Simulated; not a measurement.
# Al3GaN4: a line through an energy map

Aim: follow the energy of Al₃GaN₄ (P-43m, No. 215; 8 atoms in the cell) along one coordinate, c/a of the conventional cell, with the other held at volume per atom = 10.93 Å³.

Computed with an electronic-structure code (DFT PBE, scalar-relativistic, plane waves, PAW, unless a step's input says otherwise).

16 further runs of the same task are left out: 16 set aside as unsound or not needed.

### Step 1. The system as given

The structure is cubic, space group P-43m (No. 215). The conventional cell has a = 4.439 Å, b = 4.439 Å, c = 4.439 Å, α = 90.00°, β = 90.00°, γ = 90.00°. Al (site symmetry -42m) has 4 N at 1.91 Å as nearest neighbours. Around Ga (site symmetry -43m) lie 4 N at 1.97 Å. Around N (site symmetry 3m) lie 3 Al at 1.91 Å and 1 Ga at 1.97 Å.

Coordinates:

```cif
data_structure
_symmetry_space_group_name_H-M 'P 1'
_symmetry_Int_Tables_number 1
_cell_length_a 4.4386
_cell_length_b 4.4386
_cell_length_c 4.4386
_cell_angle_alpha 90.000
_cell_angle_beta 90.000
_cell_angle_gamma 90.000
_cell_volume 87.44
loop_
_atom_site_label
_atom_site_type_symbol
_atom_site_fract_x
_atom_site_fract_y
_atom_site_fract_z
_atom_site_occupancy
Al1 Al 0.50000 0.50000 0.00000 1
Al2 Al 0.50000 0.00000 0.50000 1
Al3 Al 0.00000 0.50000 0.50000 1
Ga1 Ga 0.00000 0.00000 0.00000 1
N1 N 0.74405 0.74405 0.25595 1
N2 N 0.74405 0.25595 0.74405 1
N3 N 0.25595 0.74405 0.74405 1
N4 N 0.25595 0.25595 0.25595 1
```

It goes back to an entry of the Materials Project, which need not be the stable form.

This cell was relaxed beforehand with the same method: volume 10.93 Å³/atom, gap on the mesh 3.31 eV.

### Step 2. Plan of the line

The energy is mapped over volume and the cell's shape.

- volume per atom: 7 values from 9.18 to 12.68 Å³
- c/a of the conventional cell: 7 values from 0.834 to 1.200

Nothing else is relaxed (fractional coordinates fixed). Energies count from the relaxed crystal. Points are written as (first, second).

### Step 3. Point (10.93 Å³, 0.834)

File input.yaml:

```yaml
crystal:
  lattice:
    - [4.7161981149, 0.0, 0.0]
    - [0.0, 4.7161981149, 0.0]
    - [0.0, 0.0, 3.9314227486]
  atoms:
    - { symbol: Al, position: [0.5, 0.5, 0.0] }
    - { symbol: Al, position: [0.5, 0.0, 0.5] }
    - { symbol: Al, position: [0.0, 0.5, 0.5] }
    - { symbol: Ga, position: [0.0, 0.0, 0.0] }
    - { symbol: "N", position: [0.7440500565, 0.7440500565, 0.2559499435] }
    - { symbol: "N", position: [0.7440500565, 0.2559499435, 0.7440500565] }
    - { symbol: "N", position: [0.2559499435, 0.7440500565, 0.7440500565] }
    - { symbol: "N", position: [0.2559499435, 0.2559499435, 0.2559499435] }
basis:
  ecutwfc: 520.0
kpoints:
  mp_grid: { grid: [6, 6, 6] }
hamiltonian:
  xc: pbe
scf:
  occupations: { method: gaussian, width: 0.05 }
output:
  forces: true
  stress: true
  eigenvalues: true
```

Command:

```sh
dft run input.yaml --threads 2 --pin off --max-ram 4096MiB --backend cpu --events-out ev --progress --plain --runs-dir out
```

Further runs follow: the other points of the line.

Q: Predict the outcome of this session. Wanted: for each run, c/a of the conventional cell; energy; slope; pressure; largest force on an atom.

As calculated:

| c/a of the conventional cell | step | energy (meV/atom) | slope (meV/atom per unit) | pressure (GPa) | band gap on the k-mesh (eV) | largest force on an atom (eV/Å) |
| --- | --- | --- | --- | --- | --- | --- |
| 0.834 | 3 | 71 | −806 | −2.58 | 2.77 | 0.196 |
| 0.886 | 4 | 35 | −581 | −1.13 | 2.90 | 0.135 |
| 0.941 | – | 10 | −322 | −0.27 | 3.12 | 0.067 |
| 1.000 | – | 0 | 0 | 0.00 | 3.31 | 0.001 |
| 1.062 | 5 | 12 | 402 | −0.25 | 3.16 | 0.062 |
| 1.129 | 6 | 55 | 885 | −0.92 | 2.93 | 0.112 |
| 1.200 | 7 | 137 | 1438 | −1.86 | 2.54 | 0.146 |

Energies count from the relaxed crystal. Rows without a step come from runs not printed here or follow by symmetry. Slopes come from the forces (and the stress, where the cell changes), not from differences of energies.

In words: The lowest point of the line is at 1.000, 0 meV/atom from the zero. A fit to energies and slopes at the lowest point and its two neighbours puts the minimum at 1.0000, with a curvature of about 5900 meV/atom per (unit)². The highest point computed, at 1.200, lies 137 meV/atom above the lowest. This is one cut through a surface in two coordinates; it holds the lowest point sampled, which need not be a minimum.

These are semilocal Kohn-Sham gaps, which aren't the measured quantity. Such gaps usually fall short of the measured ones.

Timing: 7 timed runs behind this (inputs of 8 atoms) took 10 s to 8.4 min of wall time each (median 10 s), on 2 threads of Intel Xeon at 2.5 GHz (Skylake/Cascade Lake). For example: PBE single point (5 runs), 10 to 11 s each; PBE cell relaxation, 29 s. The times give a sense of scale, and aren't a controlled comparison. The hosts were shared, and the program was a development build.
